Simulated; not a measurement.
# CH₇AlSi₂: single points with varied inputs

Aim: run CH₇AlSi₂ under a spread of inputs, and see what each costs and gives.

The runs use an electronic-structure code, Gaussian basis; the settings change from run to run.

## (1) The relaxed structure

An earlier PBE0-D4 in a triple-zeta def2 set relaxation fixed the geometry.

SMILES `C1[SiH2][AlH][SiH2]1`, 11 atoms, charge 0, spin multiplicity 1.

Atoms are counted from 1 here; the program's logs count them from 0.

Bond lengths: C1–Si2 1.906 Å, C1–Si4 1.906 Å, C1–H5 1.092 Å, C1–H6 1.096 Å, Si2–Al3 2.458 Å, Si2–H7 1.495 Å, Si2–H8 1.492 Å, Al3–Si4 2.458 Å, Al3–H9 1.588 Å, Si4–H10 1.492 Å, Si4–H11 1.495 Å. Angles: Si2–C1–Si4 102.7°, Si2–C1–H5 115.0°, Si2–C1–H6 107.9°, Si4–C1–H5 115.0°, Si4–C1–H6 107.9°, H5–C1–H6 107.9°, C1–Si2–Al3 87.4°, C1–Si2–H7 109.0°, C1–Si2–H8 114.1°, Al3–Si2–H7 110.0°, Al3–Si2–H8 127.5°, H7–Si2–H8 107.0°, Si2–Al3–Si4 74.6°, Si2–Al3–H9 142.7°, Si4–Al3–H9 142.7°, C1–Si4–Al3 87.4°, C1–Si4–H10 114.1°, C1–Si4–H11 109.0° and more.

## (2) BHLYP/6-31++G**

File in.yaml:

```yaml
crystal:
  periodic: [false, false, false]
  atoms:
    - {symbol: C, position_ang: [-0.747664, 0.534736, -0.672099]}
    - {symbol: Si, position_ang: [-0.985686, -1.079636, 0.312146]}
    - {symbol: Al, position_ang: [1.019755, -0.462254, 1.591874]}
    - {symbol: Si, position_ang: [1.113754, 0.884669, -0.461803]}
    - {symbol: H, position_ang: [-1.096589, 0.500050, -1.706640]}
    - {symbol: H, position_ang: [-1.300711, 1.328913, -0.156651]}
    - {symbol: H, position_ang: [-0.684633, -2.241927, -0.579315]}
    - {symbol: H, position_ang: [-2.370503, -1.276613, 0.832297]}
    - {symbol: H, position_ang: [1.767697, -0.719014, 2.969164]}
    - {symbol: H, position_ang: [1.479980, 2.325923, -0.587270]}
    - {symbol: H, position_ang: [1.870001, 0.148151, -1.521003]}
basis:
  gaussian: {orbitals: "6-31++G**"}
hamiltonian: {xc: {name: BHLYP}}
output: {forces: true}
```

Command:

```bash
$ dft run in.yaml --threads 2 --pin off --events-out ev --progress --plain --max-ram 4352MiB
```

The log of the run (excerpt; [...] marks lines left out):

```text
Functional definition: BHLYP
  name "BHLYP"
  cite "Becke, J. Chem. Phys. 98, 1372 (1993) doi:10.1063/1.464304"
  cite "Becke, Phys. Rev. A 38, 3098 (1988) doi:10.1103/PhysRevA.38.3098"
  cite "Lee, Yang & Parr, Phys. Rev. B 37, 785 (1988) doi:10.1103/PhysRevB.37.785"
[...]
1129 factors; integrals over basis functions are off by at most 1.6e-3 eV
[...]
mean field -23500.65943624 eV, -863.6333049629 hartree, gradient 3.1e-5 eV, S^2 0.000000; 0 other end points of the search recorded, 0 dependent functions left out
[...]
reference -23500.65969915 eV, -863.6333146243 hartree; 27, 27 occupied and 103, 103 virtual orbitals, 1129 factors
Total energy: -23500.65969915 eV, -863.6333146243 hartree
Atom 0 at    -0.747664     0.534736    -0.672099 Å, force    -0.156950     0.139503    -0.071481 eV/Å
Atom 1 at    -0.985686    -1.079636     0.312146 Å, force    -0.204175    -0.284846    -0.029108 eV/Å
Atom 2 at     1.019755    -0.462254     1.591874 Å, force     0.068945    -0.009712     0.162364 eV/Å
Atom 3 at     1.113754     0.884669    -0.461803 Å, force     0.253370     0.142955    -0.197764 eV/Å
Atom 4 at    -1.096589     0.500050    -1.706640 Å, force     0.044446     0.023203     0.179440 eV/Å
Atom 5 at    -1.300711     1.328913    -0.156651 Å, force     0.062984    -0.118044    -0.128701 eV/Å
Atom 6 at    -0.684633    -2.241927    -0.579315 Å, force    -0.057935     0.140730     0.115415 eV/Å
Atom 7 at    -2.370503    -1.276613     0.832297 Å, force     0.190410     0.027832    -0.056999 eV/Å
Atom 8 at     1.767697    -0.719014     2.969164 Å, force    -0.066375     0.019697    -0.130093 eV/Å
Atom 9 at     1.479980     2.325923    -0.587270 Å, force    -0.045762    -0.193111     0.030091 eV/Å
Atom 10 at     1.870001     0.148151    -1.521003 Å, force    -0.088958     0.111794     0.126836 eV/Å
Dipole moment:     0.029012     0.041040     0.182834 e Å
```

Wall time 4.3 s (2 threads of Arm Neoverse V1, shared host).

Largest force 0.352 eV/Å, dipole 0.91 D.

## (3) HSE06/STO-3G

Options: multiplicity 3, atoms shaken by 0.08 Å, finite nuclei, D3(BJ) dispersion, high accuracy.

File in.yaml:

```yaml
crystal:
  periodic: [false, false, false]
  atoms:
    - {symbol: C, position_ang: [-0.834609, 0.599305, -0.658659]}
    - {symbol: Si, position_ang: [-1.111193, -1.217923, 0.403361]}
    - {symbol: Al, position_ang: [1.158761, -0.529921, 1.526027]}
    - {symbol: Si, position_ang: [1.106257, 0.871953, -0.444711]}
    - {symbol: H, position_ang: [-1.109230, 0.471169, -1.576084]}
    - {symbol: H, position_ang: [-1.259317, 1.304889, -0.128058]}
    - {symbol: H, position_ang: [-0.752194, -2.263315, -0.593283]}
    - {symbol: H, position_ang: [-2.470235, -1.252256, 0.737802]}
    - {symbol: H, position_ang: [1.826665, -0.710101, 2.974018]}
    - {symbol: H, position_ang: [1.470265, 2.380151, -0.587216]}
    - {symbol: H, position_ang: [1.857030, 0.025463, -1.548082]}
basis:
  gaussian: {orbitals: STO-3G, nuclear_model: gaussian}
magnetization: {spin_polarized: true, initial_magnetization: 2}
hamiltonian: {xc: {name: HSE06}, dispersion: d3bj}
accuracy: high
output: {forces: true}
```

The command is unchanged.

The log of the run:

```text
Functional definition: HSE06
  name "HSE06"
  cite "Heyd, Scuseria & Ernzerhof, J. Chem. Phys. 118, 8207 (2003) doi:10.1063/1.1564060"
  cite "Krukau, Vydrov, Izmaylov & Scuseria, J. Chem. Phys. 125, 224106 (2006) doi:10.1063/1.2404663"
  cite "Heyd & Scuseria, J. Chem. Phys. 120, 7274 (2004) doi:10.1063/1.1668634"
  cite "Ernzerhof & Perdew, J. Chem. Phys. 109, 3313 (1998) doi:10.1063/1.476928"
  cite "Perdew, Burke & Ernzerhof, Phys. Rev. Lett. 77, 3865 (1996) doi:10.1103/PhysRevLett.77.3865"
  parent pbe
  parameter a = 0.25
  parameter omega = 0.11/bohr
  # The whole range is PBE's own exchange, as in plane waves. The composition of these papers is wPBEh.
  exchange = pbe_x - a*pbe_x_sr(omega) + a*exact_x_sr(omega)
  correlation = pbe_c
819 factors; integrals over basis functions are off by at most 2.4e-8 eV
99 factors; integrals over basis functions are off by at most 1.3e-9 eV
mean field evaluation 1: about -23207.2384 eV, gradient 1.8e1 eV
mean field evaluation 2: about -23206.1187 eV, gradient 2.3e1 eV
mean field evaluation 4: about -23210.0149 eV, gradient 8.3e-1 eV
mean field evaluation 8: about -23209.9531 eV, gradient 6.2e-2 eV
mean field evaluation 16: about -23209.9532 eV, gradient 1.3e-4 eV
mean field -23209.95316962 eV, -852.9500467124 hartree, gradient 4.7e-8 eV, S^2 2.006096; 2 other end points of the search recorded, 0 dependent functions left out
the calculation of the forces begins
reference -23209.95317236 eV, -852.9500468128 hartree; 28, 26 occupied and 11, 13 virtual orbitals, 819 factors
Total energy: -23210.17192992 eV, -852.9580860050 hartree
Atom 0 at    -0.834609     0.599305    -0.658659 Å, force     6.872106    -6.604699     5.582149 eV/Å
Atom 1 at    -1.111193    -1.217923     0.403361 Å, force     1.915820     3.677997    -2.917866 eV/Å
Atom 2 at     1.158761    -0.529921     1.526027 Å, force     2.503118    -2.071001    -0.400151 eV/Å
Atom 3 at     1.106257     0.871953    -0.444711 Å, force    -0.638037    -0.012526    -0.540031 eV/Å
Atom 4 at    -1.109230     0.471169    -1.576084 Å, force    -2.615665    -0.392062    -6.844629 eV/Å
Atom 5 at    -1.259317     1.304889    -0.128058 Å, force    -3.326249     4.531306     2.786397 eV/Å
Atom 6 at    -0.752194    -2.263315    -0.593283 Å, force    -0.268881     0.321411     0.954941 eV/Å
Atom 7 at    -2.470235    -1.252256     0.737802 Å, force    -1.667116    -0.410490     0.355268 eV/Å
Atom 8 at     1.826665    -0.710101     2.974018 Å, force    -1.281237     1.298466    -0.662515 eV/Å
Atom 9 at     1.470265     2.380151    -0.587216 Å, force    -0.388633    -1.878413    -0.065715 eV/Å
Atom 10 at     1.857030     0.025463    -1.548082 Å, force    -1.105227     1.540010     1.752153 eV/Å
Dipole moment:    -0.149133    -0.047982     0.166628 e Å
```

Run time: 6 s. Hardware: 2 threads of Arm Neoverse V1, shared host.

Largest force 11.046 eV/Å, dipole 1.10 D, ⟨S²⟩ 2.006.

## (4) B97/STO-3G

Options: atoms shaken by 0.03 Å, a grid of angular degree 23, high accuracy.

File in.yaml:

```yaml
crystal:
  periodic: [false, false, false]
  atoms:
    - {symbol: C, position_ang: [-0.720772, 0.510786, -0.604862]}
    - {symbol: Si, position_ang: [-0.964141, -1.023822, 0.337124]}
    - {symbol: Al, position_ang: [1.009501, -0.476401, 1.528372]}
    - {symbol: Si, position_ang: [1.121753, 0.898145, -0.417492]}
    - {symbol: H, position_ang: [-1.121171, 0.507863, -1.714111]}
    - {symbol: H, position_ang: [-1.242267, 1.356180, -0.142727]}
    - {symbol: H, position_ang: [-0.668756, -2.224663, -0.631321]}
    - {symbol: H, position_ang: [-2.388452, -1.269754, 0.853576]}
    - {symbol: H, position_ang: [1.742989, -0.707827, 2.917295]}
    - {symbol: H, position_ang: [1.472802, 2.327106, -0.539307]}
    - {symbol: H, position_ang: [1.884986, 0.148310, -1.498885]}
basis:
  gaussian: {orbitals: STO-3G, final_grid: {core_spheres: 8, valence_spheres: 7, degree: 23}}
hamiltonian: {xc: {name: B97}}
accuracy: high
```

The command is unchanged.

The log of the run (excerpt; [...] marks lines left out):

```text
Functional definition: B97
  name "B97"
  cite "Becke, J. Chem. Phys. 107, 8554 (1997) doi:10.1063/1.475007"
[...]
      + integral(e_c_pw_opposite_spin*poly(b97_u_opposite, cos0, cos1, cos2))
826 factors; integrals over basis functions are off by at most 7.2e-9 eV
[...]
mean field -23224.63822938 eV, -853.4897127046 hartree, gradient 4.5e-8 eV, S^2 0.000000; 0 other end points of the search recorded, 0 dependent functions left out
reference -23224.63823211 eV, -853.4897128049 hartree; 27, 27 occupied and 12, 12 virtual orbitals, 826 factors
Total energy: -23224.63823211 eV, -853.4897128049 hartree
```

Run time: 0.8 s. Hardware: 2 threads of Arm Neoverse V1, shared host.

## (5) RPA/ANO-RCC-VTZP

Set apart from the defaults: correlated electrons set to outside_noble_gas.

File in.yaml:

```yaml
crystal:
  periodic: [false, false, false]
  atoms:
    - {symbol: C, position_ang: [-0.747664, 0.534736, -0.672099]}
    - {symbol: Si, position_ang: [-0.985686, -1.079636, 0.312146]}
    - {symbol: Al, position_ang: [1.019755, -0.462254, 1.591874]}
    - {symbol: Si, position_ang: [1.113754, 0.884669, -0.461803]}
    - {symbol: H, position_ang: [-1.096589, 0.500050, -1.706640]}
    - {symbol: H, position_ang: [-1.300711, 1.328913, -0.156651]}
    - {symbol: H, position_ang: [-0.684633, -2.241927, -0.579315]}
    - {symbol: H, position_ang: [-2.370503, -1.276613, 0.832297]}
    - {symbol: H, position_ang: [1.767697, -0.719014, 2.969164]}
    - {symbol: H, position_ang: [1.479980, 2.325923, -0.587270]}
    - {symbol: H, position_ang: [1.870001, 0.148151, -1.521003]}
basis:
  gaussian: {orbitals: ANO-RCC-VTZP}
hamiltonian: {xc: {name: HF}}
correlation: {method: rpa, electrons: outside_noble_gas}
```

Launched as before.

The log of the run:

```text
Functional definition: HF
  name "HF"
  cite "Fock, Z. Phys. 61, 126 (1930) doi:10.1007/BF01340294"
  parent pbe
  exchange = exact_x
  correlation = 0
1355 factors; integrals over basis functions are off by at most 1.1e-3 eV
mean field evaluation 1: about -23491.0894 eV, gradient 3.0e1 eV
mean field evaluation 2: about -23491.2012 eV, gradient 3.0e1 eV
mean field evaluation 4: about -23494.4635 eV, gradient 3.8e0 eV
mean field evaluation 8: about -23494.5443 eV, gradient 1.6e-1 eV
mean field -23494.54443456 eV, -863.4085827958 hartree, gradient 1.7e-6 eV, S^2 0.000000; 0 other end points of the search recorded, 0 dependent functions left out
16 core orbitals not correlated: weight in the atoms' cores, before any rotation towards them, 1.000 or more for the frozen orbitals, at most 0.000 for the correlated occupied ones
reference -23494.54443456 eV, -863.4085827958 hartree; 11, 11 occupied and 203, 203 virtual orbitals, 1355 factors
Total energy: -23512.26835684 eV, -864.0599249261 hartree
Relativity: scalar
```

Run time: 14 s. Hardware: 2 threads of Arm Neoverse V1, shared host; peak memory 0.64 GiB.

## (6) PBE0-DH/x2c-TZVPPall

Edit in.yaml of step 5 so:

```diff
@@ -15,4 +15,3 @@
 basis:
-  gaussian: {orbitals: ANO-RCC-VTZP}
-hamiltonian: {xc: {name: HF}}
-correlation: {method: rpa, electrons: outside_noble_gas}
+  gaussian: {orbitals: x2c-TZVPPall}
+hamiltonian: {xc: {name: PBE0-DH}}
```

The command is unchanged.

The log of the run (excerpt; [...] marks lines left out):

```text
Functional definition: PBE0-DH
  name "PBE0-DH"
  cite "Brémond & Adamo, J. Chem. Phys. 135, 024106 (2011) doi:10.1063/1.3604569"
  cite "Perdew, Burke & Ernzerhof, Phys. Rev. Lett. 77, 3865 (1996) doi:10.1103/PhysRevLett.77.3865"
[...]
1447 factors; integrals over basis functions are off by at most 1.0e-3 eV
[...]
mean field -23533.97435464 eV, -864.8576056321 hartree, gradient 2.9e-6 eV, S^2 0.000000; 0 other end points of the search recorded, 0 dependent functions left out
16 core orbitals not correlated: weight in the atoms' cores, before any rotation towards them, 1.000 or more for the frozen orbitals, at most 0.000 for the correlated occupied ones
reference -23533.97438007 eV, -864.8576065669 hartree; 11, 11 occupied and 228, 228 virtual orbitals, 1447 factors
second order -16.97867420 eV of doubles, -0.00000000 eV of singles
Total energy: -23536.09671435 eV, -864.9356009129 hartree
Relativity: scalar
```

It took 11 s on 2 threads of Arm Neoverse V1, shared host; peak memory 0.66 GiB.

## (7) PBE-QIDH/cc-pVTZ-DK

This run has the search for lower states set to light.

Edit in.yaml of step 6 so:

```diff
@@ -15,3 +15,5 @@
 basis:
-  gaussian: {orbitals: x2c-TZVPPall}
-hamiltonian: {xc: {name: PBE0-DH}}
+  gaussian: {orbitals: cc-pVTZ-DK}
+hamiltonian: {xc: {name: PBE-QIDH}}
+scf: {lower_state_search: light}
+output: {forces: true}
```

The command is unchanged.

The log of the run (excerpt; [...] marks lines left out):

```text
Functional definition: PBE-QIDH
  name "PBE-QIDH"
  cite "Brémond, Sancho-García, Pérez-Jiménez & Adamo, J. Chem. Phys. 141, 031101 (2014) doi:10.1063/1.4890314"
  cite "Perdew, Burke & Ernzerhof, Phys. Rev. Lett. 77, 3865 (1996) doi:10.1103/PhysRevLett.77.3865"
[...]
1319 factors; integrals over basis functions are off by at most 1.0e-3 eV
[...]
mean field -23525.40148832 eV, -864.5425586061 hartree, gradient 2.3e-6 eV, S^2 0.000000; 0 other end points of the search recorded, 0 dependent functions left out
16 core orbitals not correlated: weight in the atoms' cores, before any rotation towards them, 1.000 or more for the frozen orbitals, at most 0.000 for the correlated occupied ones
reference -23525.40150382 eV, -864.5425591755 hartree; 11, 11 occupied and 203, 203 virtual orbitals, 1319 factors
second order -15.45033940 eV of doubles, -0.00000000 eV of singles
[...]
Atom 1 at    -0.985686    -1.079636     0.312146 Å, force    -0.099708    -0.093044    -0.031119 eV/Å
Atom 2 at     1.019755    -0.462254     1.591874 Å, force     0.031468     0.000594     0.086847 eV/Å
Atom 3 at     1.113754     0.884669    -0.461803 Å, force     0.074762     0.069941    -0.095409 eV/Å
Atom 4 at    -1.096589     0.500050    -1.706640 Å, force     0.054797     0.007353     0.167295 eV/Å
Atom 5 at    -1.300711     1.328913    -0.156651 Å, force     0.084433    -0.115395    -0.063791 eV/Å
Atom 6 at    -0.684633    -2.241927    -0.579315 Å, force    -0.019493     0.080970     0.056797 eV/Å
Atom 7 at    -2.370503    -1.276613     0.832297 Å, force     0.106907     0.016138    -0.037461 eV/Å
Atom 8 at     1.767697    -0.719014     2.969164 Å, force    -0.046394     0.014362    -0.089427 eV/Å
Atom 9 at     1.479980     2.325923    -0.587270 Å, force    -0.028182    -0.110237     0.012354 eV/Å
Atom 10 at     1.870001     0.148151    -1.521003 Å, force    -0.054633     0.048167     0.069746 eV/Å
Dipole moment:     0.007111     0.051180     0.149167 e Å
```

Wall time 24 s (2 threads of Arm Neoverse V1, shared host); peak memory 0.73 GiB.

Largest force 0.176 eV/Å, dipole 0.76 D.

## (8) LC-wPBE/def2-SVPD

Set apart from the defaults: density fitting with def2-universal-jkfit, high accuracy, the search for lower states set to light.

Edit in.yaml of step 7 so:

```diff
@@ -15,4 +15,5 @@
 basis:
-  gaussian: {orbitals: cc-pVTZ-DK}
-hamiltonian: {xc: {name: PBE-QIDH}}
+  gaussian: {orbitals: def2-SVPD, fitting: {mean_field: def2-universal-jkfit}}
+hamiltonian: {xc: {name: LC-wPBE}}
+accuracy: high
 scf: {lower_state_search: light}
```

The command is unchanged.

The log of the run (excerpt; [...] marks lines left out):

```text
Functional definition: LC-wPBE
  name "LC-wPBE"
  cite "Vydrov & Scuseria, J. Chem. Phys. 125, 234109 (2006) doi:10.1063/1.2409292"
  cite "Heyd & Scuseria, J. Chem. Phys. 120, 7274 (2004) doi:10.1063/1.1668634"
  cite "Ernzerhof & Perdew, J. Chem. Phys. 109, 3313 (1998) doi:10.1063/1.476928"
  cite "Perdew, Burke & Ernzerhof, Phys. Rev. Lett. 77, 3865 (1996) doi:10.1103/PhysRevLett.77.3865"
  parent pbe
[...]
585 factors; integrals over basis functions are off by at most 3.7e-1 eV
585 factors; integrals over basis functions are off by at most 7.6e-4 eV
[...]
mean field -23486.77504620 eV, -863.1230630398 hartree, gradient 9.9e-8 eV, S^2 0.000000; 0 other end points of the search recorded, 0 dependent functions left out
[...]
reference -23486.77504620 eV, -863.1230630398 hartree; 27, 27 occupied and 121, 121 virtual orbitals, 585 factors
[...]
Atom 1 at    -0.985686    -1.079636     0.312146 Å, force     0.052509    -0.025203     0.079672 eV/Å
Atom 2 at     1.019755    -0.462254     1.591874 Å, force    -0.038036     0.029170    -0.029161 eV/Å
Atom 3 at     1.113754     0.884669    -0.461803 Å, force     0.053116    -0.024883     0.079474 eV/Å
Atom 4 at    -1.096589     0.500050    -1.706640 Å, force    -0.076430     0.006033    -0.192027 eV/Å
Atom 5 at    -1.300711     1.328913    -0.156651 Å, force    -0.110854     0.155106     0.093013 eV/Å
Atom 6 at    -0.684633    -2.241927    -0.579315 Å, force     0.012947    -0.028031    -0.024371 eV/Å
Atom 7 at    -2.370503    -1.276613     0.832297 Å, force    -0.015679     0.008346     0.023137 eV/Å
Atom 8 at     1.767697    -0.719014     2.969164 Å, force    -0.037637     0.008986    -0.079320 eV/Å
Atom 9 at     1.479980     2.325923    -0.587270 Å, force     0.000600     0.023584     0.017144 eV/Å
Atom 10 at     1.870001     0.148151    -1.521003 Å, force     0.017203    -0.023977    -0.025939 eV/Å
Dipole moment:     0.007844     0.048988     0.145592 e Å
```

Wall time 8 s (2 threads of Arm Neoverse V1, shared host).

Largest force 0.212 eV/Å, dipole 0.74 D.

## (9) SVWN5/6-31++G**

This run has charge +1, multiplicity 2.

Edit in.yaml of step 8 so:

```diff
@@ -15,6 +15,6 @@
 basis:
-  gaussian: {orbitals: def2-SVPD, fitting: {mean_field: def2-universal-jkfit}}
-hamiltonian: {xc: {name: LC-wPBE}}
-accuracy: high
-scf: {lower_state_search: light}
+  gaussian: {orbitals: "6-31++G**"}
+total_charge: 1
+magnetization: {spin_polarized: true, initial_magnetization: 1}
+hamiltonian: {xc: {name: SVWN5}}
 output: {forces: true}
```

The command is unchanged.

The log of the run (excerpt; [...] marks lines left out):

```text
Functional definition: SVWN5
  name "SVWN5"
  cite "Dirac, Proc. Camb. Phil. Soc. 26, 376 (1930) doi:10.1017/S0305004100016108"
  cite "Slater, Phys. Rev. 81, 385 (1951) doi:10.1103/PhysRev.81.385"
  cite "Vosko, Wilk & Nusair, Can. J. Phys. 58, 1200 (1980) doi:10.1139/p80-159"
[...]
1319 factors; their error is unknown
[...]
mean field -23390.33869056 eV, -859.5790923369 hartree, gradient 2.5e-5 eV, S^2 0.751583; 3 other end points of the search recorded, 0 dependent functions left out
[...]
reference -23390.33877408 eV, -859.5790954062 hartree; 27, 26 occupied and 103, 104 virtual orbitals, 1319 factors
Total energy: -23390.33877408 eV, -859.5790954062 hartree
Atom 0 at    -0.747664     0.534736    -0.672099 Å, force     0.468250    -0.268315     0.589358 eV/Å
Atom 1 at    -0.985686    -1.079636     0.312146 Å, force    -0.770084     0.592640    -1.710214 eV/Å
Atom 2 at     1.019755    -0.462254     1.591874 Å, force     0.922063    -0.439333     1.386246 eV/Å
Atom 3 at     1.113754     0.884669    -0.461803 Å, force    -1.182469     0.206515    -1.558237 eV/Å
Atom 4 at    -1.096589     0.500050    -1.706640 Å, force    -0.109078    -0.036168    -0.387758 eV/Å
Atom 5 at    -1.300711     1.328913    -0.156651 Å, force    -0.235444     0.299520     0.121602 eV/Å
Atom 6 at    -0.684633    -2.241927    -0.579315 Å, force     0.463035    -0.185667     0.171781 eV/Å
Atom 7 at    -2.370503    -1.276613     0.832297 Å, force     0.060204     0.052914     0.594442 eV/Å
Atom 8 at     1.767697    -0.719014     2.969164 Å, force    -0.023752     0.019007    -0.016225 eV/Å
Atom 9 at     1.479980     2.325923    -0.587270 Å, force     0.168999     0.154740     0.554322 eV/Å
Atom 10 at     1.870001     0.148151    -1.521003 Å, force     0.238276    -0.395854     0.254682 eV/Å
Dipole moment:     0.136640    -0.035498     0.280523 e Å
```

Wall time 4.9 s (2 threads of Arm Neoverse V1, shared host).

Largest force 1.967 eV/Å, ⟨S²⟩ 0.752.

## (10) The runs in one table

```csv
level,charge,multiplicity,geometry,functions,energy (eV),time
BHLYP/6-31++G**,0,1,relaxed,130,-23500.660,4.3 s
HSE06/STO-3G,0,3,shaken,39,-23210.172,6 s
B97/STO-3G,0,1,shaken,39,-23224.638,0.8 s
RPA/ANO-RCC-VTZP,0,1,relaxed,230,-23512.268,14 s
PBE0-DH/x2c-TZVPPall,0,1,relaxed,255,-23536.097,11 s
PBE-QIDH/cc-pVTZ-DK,0,1,relaxed,230,-23530.552,24 s
LC-wPBE/def2-SVPD,0,1,relaxed,148,-23486.775,8 s
SVWN5/6-31++G**,1,2,relaxed,130,-23390.339,4.9 s
```

## (11) What came out

| quantity | value |
| --- | --- |
| runs | 8 |
| quickest | B97/STO-3G, 0.8 s |
| slowest | PBE-QIDH/cc-pVTZ-DK, 24 s |
| spread of total energies, same state and geometry | 49.3 eV |
| dipole, same state and geometry | 0.74 to 0.91 D |

**Reading.** PBE-QIDH/cc-pVTZ-DK took 30 times as long as B97/STO-3G. The jobs differ in tasks and options as well as level. Total energies at one charge and spin differ by 49 eV between levels, so only differences within one level mean anything. Some of these runs are scalar-relativistic and others not, which shifts the totals of all-electron atoms past neon by eV; core potentials, where a basis has them, take the core out of the total altogether. At the PBE0-D4/def2-TZVP geometry and in the same state, runs without warnings or point charges leave forces up to 0.35 eV/Å (BHLYP/6-31++G**). At that geometry and state the dipole changes by 23 % between the lowest and highest value.
